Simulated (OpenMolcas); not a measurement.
# Ne²⁺: CASSCF and CASPT2 terms and fine-structure levels

Aim: the low terms and levels of Ne²⁺, with their order and spacing, then second-order correlation under several settings.

Method: state-averaged CASSCF and CASPT2, spin-orbit coupling by RASSI with atomic mean-field integrals. Code: OpenMolcas 26.06.

### Step 1. The system

- Species: Ne²⁺ (neon, Z = 10, 8 electrons)
- Basis: ANO-L-VQZP [5s4p3d2f], 46 functions
- Scalar Hamiltonian: non-relativistic, point nucleus
- Inactive shells: 1s 2s
- Active space: 4 electrons in 3 orbitals (2p)
- Some configurations of this space: 2s² 2p⁴
- Orbitals: optimised for each spin and parity, averaged over all roots

Outer shells as boxes (Hund's rule):

2s2 2p4
```
2s [↑↓]
2p [↑↓][↑ ][↑ ]
```

The work runs as a chain of OpenMolcas steps in one folder; each step below is one input file. Labels, J, g values, rates, χT and fits are worked out afterwards by a script from the matrices that RASSI stores.

### Step 2. One- and two-electron integrals

Input file a.inp:

```
&GATEWAY
Coord
1

Ne 0.0 0.0 0.0
Basis=ANO-L-VQZP
Group=XYZ
NoMove
AngMom=0.0 0.0 0.0
AMFI
&SEWARD
```

The run is started by

```sh
$ OMP_NUM_THREADS=1 MOLCAS_MEM=2252 MOLCAS_PROJECT=a pymolcas a.inp > a.log
```

What it wrote:

```text
Basis set label: NE.ANO-L...5S4P3D2F.

      Electronic valence basis set:
      ------------------
      Associated Effective Charge  10.000000 au
      Associated Actual Charge     10.000000 au
      Nuclear Model: Point charge

      Shell  nPrim  nBasis  Cartesian Spherical Contaminant
         s      14       5        X
         p       9       4        X
         d       4       3                 X
         f       3       2                 X
                  Atomic mean-field integrals
```

### Step 3. CASSCF: triplets of even parity, 3 roots

Input file a.inp:

```
&RASSCF
FileOrb=start.orb
Symmetry=1
Spin=3
nActEl=4 0 0
Inactive=2 0
Ras2=0 3
CIRoot=3 3 1
SDav=3
CIMx=300
Iter=120 100
PrWF=0.3
OrbListing=Nothing
MaxOrb=0
Atom
>>> COPY $Project.JobIph JOB001
```

start.orb holds the contracted functions of the basis, ordered by shell, or the orbitals of the step before.

What it wrote (excerpt; [...] marks lines left out):

```text
[...]
      Number of active orbitals                  3
[...]
      Spin quantum number                      1.0
[...]
      Active orbitals                            0   3
[...]
      Number of CSFs                             3
      Number of root(s) required                 3
[...]
      Convergence after  7 iterations
[...]
      Natural orbitals and occupation numbers for root  1
      sym 2:   2.000000   1.000000   1.000000
      Natural orbitals and occupation numbers for root  2
      sym 2:   1.000000   2.000000   1.000000
      Natural orbitals and occupation numbers for root  3
      sym 2:   1.000000   1.000000   2.000000
::    RASSCF root number  1 Total energy:   -126.36877727
::    RASSCF root number  2 Total energy:   -126.36877727
::    RASSCF root number  3 Total energy:   -126.36877727
```

### Step 4. Reference wave functions, singlets of even parity, 6 roots

Input file a.inp:

```
&RASSCF
FileOrb=start.orb
Symmetry=1
Spin=1
nActEl=4 0 0
Inactive=2 0
Ras2=0 3
CIRoot=6 6 1
SDav=6
CIMx=300
Iter=120 100
PrWF=0.3
OrbListing=Nothing
MaxOrb=0
Atom
>>> COPY $Project.JobIph JOB002
```

What it wrote (excerpt; [...] marks lines left out):

```text
[...]
      Number of active orbitals                  3
[...]
      Spin quantum number                      0.0
[...]
      Active orbitals                            0   3
[...]
      Number of CSFs                             6
      Number of root(s) required                 6
[...]
      Convergence after  6 iterations
[...]
      Natural orbitals and occupation numbers for root  1
      sym 2:   1.000000   2.000000   1.000000
      Natural orbitals and occupation numbers for root  2
      sym 2:   2.000000   1.000000   1.000000
      Natural orbitals and occupation numbers for root  3
      sym 2:   1.158433   0.863657   1.977911
::    RASSCF root number  1 Total energy:   -126.24326321
::    RASSCF root number  2 Total energy:   -126.24326321
::    RASSCF root number  3 Total energy:   -126.24326321
::    RASSCF root number  4 Total energy:   -126.24326321
::    RASSCF root number  5 Total energy:   -126.24326321
::    RASSCF root number  6 Total energy:   -126.05606569
```

### Step 5. RASSI: spin-orbit coupling between the states

Input file a.inp:

```
&RASSI
NrOfJobIphs=2 3 6
1 2 3
1 2 3 4 5 6
IphNames
JOB001
JOB002
EJob
SpinOrbit
DIPRint=1.0
SOCoupling=1000.0
Subsets=2
MEES
Property=10
'ANGMOM' 1 'ANGMOM' 2 'ANGMOM' 3 'MLTPL  1' 1 'MLTPL  1' 2 'MLTPL  1' 3
'AMFI' 1 'AMFI' 2 'AMFI' 3 'MLTPL  2' 6
SOProperty=3
'ANGMOM' 1 'ANGMOM' 2 'ANGMOM' 3
```

What it wrote (excerpt; [...] marks lines left out):

```text
SPIN-FREE ENERGIES:
  (Shifted by EMIN (a.u.) =       -126.3687772682)
 SF State       Relative EMIN(au)   Rel lowest level(eV)    D:o, cm**(-1)      L_eff
     1             0.0000000000        0.0000000000              0.0000         1.0
     2             0.0000000000        0.0000000000              0.0000         1.0
     3             0.0000000000        0.0000000000              0.0000         1.0
     4             0.1255140605        3.4154115798          27547.1522         2.0
     5             0.1255140605        3.4154115798          27547.1522         2.0
     6             0.1255140605        3.4154115798          27547.1522         2.0
     7             0.1255140605        3.4154115798          27547.1522         2.0
     8             0.1255140605        3.4154115798          27547.1522         2.0
     9             0.3127115803        8.5093155940          68632.2588         0.0
     Dipole printing threshold changed to   1.00000000E+00
Eigenvalues of complex Hamiltonian:
   -----------------------------------
  (Shifted by EMIN (a.u.) =       -126.3687772682)
 SO State       Relative EMIN(au)   Rel lowest level(eV)    D:o, cm**(-1)     J-value
     1            -0.0014035086        0.0000000000              0.0000         2.0
     2            -0.0014035086        0.0000000000              0.0000         1.8
     3            -0.0014035086        0.0000000000              0.0000         1.8
     4            -0.0014035086        0.0000000000              0.0000         1.0
     5            -0.0014035086        0.0000000000              0.0000         1.0
     6             0.0013740070        0.0755800490            609.5942         0.6
     7             0.0013740070        0.0755800490            609.5942         0.6
     8             0.0013740070        0.0755800490            609.5942         1.0
     9             0.0026997028        0.1116540680            900.5508         0.0
    10             0.1255435621        3.4544057717          27861.6615         1.3
    11             0.1255435621        3.4544057717          27861.6615         1.8
[...]
```

Time for these steps: 2.7 s (1 thread of Arm Neoverse V1, shared host).

The roots that group into whole terms:

```tsv
configuration	term	E (cm⁻¹)
2s² 2p⁴	³P	0.0
2s² 2p⁴	¹D	27547
2s² 2p⁴	¹S	68632
```

Levels with spin-orbit coupling, from the RASSI matrices grouped by J:

```json
{"Configuration": "2s² 2p⁴", "Term": "³P", "J": "2", "E (cm⁻¹)": "0.0", "g": "1.501", "Leading %": "100"}
{"Configuration": "2s² 2p⁴", "Term": "³P", "J": "1", "E (cm⁻¹)": "610", "g": "1.501", "Leading %": "100"}
{"Configuration": "2s² 2p⁴", "Term": "³P", "J": "0", "E (cm⁻¹)": "901", "g": "", "Leading %": "100"}
{"Configuration": "2s² 2p⁴", "Term": "¹D", "J": "2", "E (cm⁻¹)": "27862", "g": "1.000", "Leading %": "100"}
{"Configuration": "2s² 2p⁴", "Term": "¹S", "J": "0", "E (cm⁻¹)": "68951", "g": "", "Leading %": "100"}
```

Orbitals of the lowest block:

```tsv
shell	space	energy (hartree)	mean occupation	⟨r²⟩ (bohr²)
1s	inactive	-34.6311	2.000	0.0334
2s	inactive	-3.4072	2.000	0.822
2p	RAS2		4.000	0.816
```

### Step 6. CASPT2: IPEA 0.4, imaginary shift 0.2 (closed shells correlated: 1s 2s)

Input file a.inp:

```
>>> COPY JOB001 $Project.JobIph
&CASPT2
Multistate=3 1 2 3
Frozen=0 0
IPEA=0.4
Imaginary=0.2
MaxIter=60
WThr=0.0 0.3 0.05
PrWF=0.5
NoMix
>>> COPY JOB002 $Project.JobIph
&CASPT2
Multistate=6 1 2 3 4 5 6
Frozen=0 0
IPEA=0.4
Imaginary=0.2
MaxIter=60
WThr=0.0 0.3 0.05
PrWF=0.5
NoMix
```

The run is started by

```sh
$ OMP_NUM_THREADS=1 MOLCAS_MEM=2252 MOLCAS_PROJECT=a pymolcas a.inp > a.log
```

What it wrote:

```text
Orbital specifications:
      -----------------------

      Symmetry species                           1   2
                                                ag  au
      Frozen orbitals                            0   0
      Inactive orbitals                          2   0
      Active orbitals                            0   3
      Secondary orbitals                        18  23
      Deleted orbitals                           0   0
      Number of basis functions                 20  26
Type of calculation                        MS-CASPT2
      Fock operator                              state-specific
      IPEA shift                                 0.40
      Real shift                                 0.00
      Imaginary shift                            0.20
      The input orbitals will be transformed to quasi-canonical
Reference energy:        -126.3687772682
      E2 (Non-variational):      -0.1879768207
      Shift correction:          -0.0000995773
      E2 (Variational):          -0.1880763981
      Total energy:            -126.5568536663
      Residual norm:              0.0000008440
      Reference weight:           0.98244
      Contributions to the CASPT2 correlation energy
      Active & Virtual Only:         -0.0768284573
      One Inactive Excited:          -0.0906355723
      Two Inactive Excited:          -0.0205127911
Reference energy:        -126.3687772682
      E2 (Non-variational):      -0.1879768207
      Shift correction:          -0.0000995773
      E2 (Variational):          -0.1880763981
      Total energy:            -126.5568536663
      Residual norm:              0.0000008440
      Reference weight:           0.98244
      Contributions to the CASPT2 correlation energy
      Active & Virtual Only:         -0.0768284573
      One Inactive Excited:          -0.0906355723
      Two Inactive Excited:          -0.0205127911
::    CASPT2 Root  1     Total energy:   -126.55685367
::    CASPT2 Root  2     Total energy:   -126.55685367
::    CASPT2 Root  3     Total energy:   -126.55685367
::    MS-CASPT2 Root  1     Total energy:   -126.55685367
::    MS-CASPT2 Root  2     Total energy:   -126.55685367
::    MS-CASPT2 Root  3     Total energy:   -126.55685367
Orbital specifications:
      -----------------------

      Symmetry species                           1   2
                                                ag  au
      Frozen orbitals                            0   0
      Inactive orbitals                          2   0
      Active orbitals                            0   3
      Secondary orbitals                        18  23
      Deleted orbitals                           0   0
      Number of basis functions                 20  26
Type of calculation                        MS-CASPT2
      Fock operator                              state-specific
      IPEA shift                                 0.40
      Real shift                                 0.00
      Imaginary shift                            0.20
      The input orbitals will be transformed to quasi-canonical
Reference energy:        -126.2432632077
      E2 (Non-variational):      -0.1966960783
      Shift correction:          -0.0001014358
      E2 (Variational):          -0.1967975141
      Total energy:            -126.4400607218
      Residual norm:              0.0000004056
      Reference weight:           0.98159
      Contributions to the CASPT2 correlation energy
      Active & Virtual Only:         -0.0839664253
      One Inactive Excited:          -0.0921083535
      Two Inactive Excited:          -0.0206212994
Reference energy:        -126.2432632077
      E2 (Non-variational):      -0.1966960731
      Shift correction:          -0.0001014358
      E2 (Variational):          -0.1967975089
      Total energy:            -126.4400607166
      Residual norm:              0.0000004056
      Reference weight:           0.98159
      Contributions to the CASPT2 correlation energy
      Active & Virtual Only:         -0.0839664201
      One Inactive Excited:          -0.0921083535
      Two Inactive Excited:          -0.0206212994
::    CASPT2 Root  1     Total energy:   -126.44006072
::    CASPT2 Root  2     Total energy:   -126.44006072
::    CASPT2 Root  3     Total energy:   -126.43986344
::    CASPT2 Root  4     Total energy:   -126.44005416
::    CASPT2 Root  5     Total energy:   -126.43959474
::    CASPT2 Root  6     Total energy:   -126.29194655
::    MS-CASPT2 Root  1     Total energy:   -126.44043425
::    MS-CASPT2 Root  2     Total energy:   -126.44006072
::    MS-CASPT2 Root  3     Total energy:   -126.44006072
::    MS-CASPT2 Root  4     Total energy:   -126.43965019
::    MS-CASPT2 Root  5     Total energy:   -126.43946330
::    MS-CASPT2 Root  6     Total energy:   -126.29191115
```

This run took 0.93 s in all on 1 thread of Arm Neoverse V1, shared host.

SS-CASPT2: lowest energy less the reference's lowest, -0.1881 hartree; reference weights 0.967 to 0.982. These are the single-state energies of the run (the lines without MS-).

Fine-structure levels, from the RASSI matrix with the averaged CASPT2 term energies on its diagonal:

| Configuration | Term | J | E (cm⁻¹) | Leading % |
| --- | --- | --- | --- | --- |
| 2s² 2p⁴ | ³P | 2 | 0.0 | 100 |
| 2s² 2p⁴ | ³P | 1 | 610 | 100 |
| 2s² 2p⁴ | ³P | 0 | 899 | 100 |
| 2s² 2p⁴ | ¹D | 2 | 25980 | 100 |
| 2s² 2p⁴ | ¹S | 0 | 58460 | 100 |

The strongest lines between these levels (SS-CASPT2 energies, vacuum wavelengths; moments from the reference wave functions; branching within the model space):

```tsv
upper	lower	type	λ (nm)	A (s-1)	branching %
2s² 2p⁴ ¹S₀	2s² 2p⁴ ³P₂	E2	171.1	7.00e-03	0.1
2s² 2p⁴ ¹S₀	2s² 2p⁴ ³P₁	M1	172.9	2.29e+00	33.8
2s² 2p⁴ ¹S₀	2s² 2p⁴ ¹D₂	E2	307.8	4.47e+00	66.1
2s² 2p⁴ ¹D₂	2s² 2p⁴ ³P₂	M1	384.9	1.90e-01	76.2
2s² 2p⁴ ¹D₂	2s² 2p⁴ ³P₂	E2	384.9	3.04e-04	0.1
2s² 2p⁴ ¹D₂	2s² 2p⁴ ³P₁	M1	394.2	5.91e-02	23.7
2s² 2p⁴ ¹D₂	2s² 2p⁴ ³P₁	E2	394.2	3.77e-05	0.0
2s² 2p⁴ ¹D₂	2s² 2p⁴ ³P₀	E2	398.7	1.11e-05	0.0
2s² 2p⁴ ³P₁	2s² 2p⁴ ³P₂	M1	16390	5.13e-03	100.0
2s² 2p⁴ ³P₀	2s² 2p⁴ ³P₁	M1	34600	1.31e-03	100.0
```

### Step 7. CASPT2: IPEA 0.15, real shift 0.4 (closed shells correlated: 1s 2s), extended multistate

Input file a.inp:

```
>>> COPY JOB001 $Project.JobIph
&CASPT2
XMultistate=3 1 2 3
Frozen=0 0
IPEA=0.15
Shift=0.4
MaxIter=60
WThr=0.0 0.3 0.05
PrWF=0.5
NoMix
>>> COPY JOB002 $Project.JobIph
&CASPT2
XMultistate=6 1 2 3 4 5 6
Frozen=0 0
IPEA=0.15
Shift=0.4
MaxIter=60
WThr=0.0 0.3 0.05
PrWF=0.5
NoMix
```

The run is started by

```sh
$ OMP_NUM_THREADS=1 MOLCAS_MEM=2252 MOLCAS_PROJECT=a pymolcas a.inp > a.log
```

What it wrote:

```text
Orbital specifications:
      -----------------------

      Symmetry species                           1   2
                                                ag  au
      Frozen orbitals                            0   0
      Inactive orbitals                          2   0
      Active orbitals                            0   3
      Secondary orbitals                        18  23
      Deleted orbitals                           0   0
      Number of basis functions                 20  26
Type of calculation                        XMS-CASPT2
      Fock operator                              state-average
      IPEA shift                                 0.15
      Real shift                                 0.40
      Imaginary shift                            0.00
      The input orbitals will be transformed to quasi-canonical
      The input states will be rotated to diagonalize the Fock operator
Reference energy:        -126.3687772682
      E2 (Non-variational):      -0.1868215518
      Shift correction:          -0.0070636326
      E2 (Variational):          -0.1938851844
      Total energy:            -126.5626624526
      Residual norm:              0.0000009138
      Reference weight:           0.98265
      Contributions to the CASPT2 correlation energy
      Active & Virtual Only:         -0.0765106440
      One Inactive Excited:          -0.0901296349
      Two Inactive Excited:          -0.0201812729
Reference energy:        -126.3687772682
      E2 (Non-variational):      -0.1868215532
      Shift correction:          -0.0070636328
      E2 (Variational):          -0.1938851860
      Total energy:            -126.5626624542
      Residual norm:              0.0000009138
      Reference weight:           0.98265
      Contributions to the CASPT2 correlation energy
      Active & Virtual Only:         -0.0765106456
      One Inactive Excited:          -0.0901296347
      Two Inactive Excited:          -0.0201812728
::    XMS-CASPT2 Root  1     Total energy:   -126.56266245
::    XMS-CASPT2 Root  2     Total energy:   -126.56266245
::    XMS-CASPT2 Root  3     Total energy:   -126.56255446
Orbital specifications:
      -----------------------

      Symmetry species                           1   2
                                                ag  au
      Frozen orbitals                            0   0
      Inactive orbitals                          2   0
      Active orbitals                            0   3
      Secondary orbitals                        18  23
      Deleted orbitals                           0   0
      Number of basis functions                 20  26
Type of calculation                        XMS-CASPT2
      Fock operator                              state-average
      IPEA shift                                 0.15
      Real shift                                 0.40
      Imaginary shift                            0.00
      The input orbitals will be transformed to quasi-canonical
      The input states will be rotated to diagonalize the Fock operator
Reference energy:        -126.2432632077
      E2 (Non-variational):      -0.1939356849
      Shift correction:          -0.0072309326
      E2 (Variational):          -0.2011666175
      Total energy:            -126.4444298252
      Residual norm:              0.0000003686
      Reference weight:           0.98224
      Contributions to the CASPT2 correlation energy
      Active & Virtual Only:         -0.0828930810
      One Inactive Excited:          -0.0907545462
      Two Inactive Excited:          -0.0202880577
Reference energy:        -126.2432632077
      E2 (Non-variational):      -0.1939356830
      Shift correction:          -0.0072309324
      E2 (Variational):          -0.2011666154
      Total energy:            -126.4444298231
      Residual norm:              0.0000003686
      Reference weight:           0.98224
      Contributions to the CASPT2 correlation energy
      Active & Virtual Only:         -0.0828930799
      One Inactive Excited:          -0.0907545454
      Two Inactive Excited:          -0.0202880577
::    XMS-CASPT2 Root  1     Total energy:   -126.44618393
::    XMS-CASPT2 Root  2     Total energy:   -126.44562330
::    XMS-CASPT2 Root  3     Total energy:   -126.44442983
::    XMS-CASPT2 Root  4     Total energy:   -126.44442982
::    XMS-CASPT2 Root  5     Total energy:   -126.44442795
::    XMS-CASPT2 Root  6     Total energy:   -126.29233306
```

This run took 0.88 s in all on 1 thread of Arm Neoverse V1, shared host.

XMS-CASPT2: lowest energy less the reference's lowest, -0.1938 hartree; reference weights 0.977 to 0.983.

The roots that group into whole terms:

```tsv
configuration	term	E (cm⁻¹)	spread (cm-1)
2s² 2p⁴	³P	0.0	24
2s² 2p⁴	¹D	25810	386
2s² 2p⁴	¹S	59320	0
```

Levels with spin-orbit coupling, from the RASSI matrix with the averaged CASPT2 term energies on its diagonal:

```csv
Configuration,Term,J,E (cm⁻¹),Leading %
2s² 2p⁴,³P,2,0.0,100
2s² 2p⁴,³P,1,610,100
2s² 2p⁴,³P,0,899,100
2s² 2p⁴,¹D,2,26130,100
2s² 2p⁴,¹S,0,59640,100
```

[end of part 1 of 2]
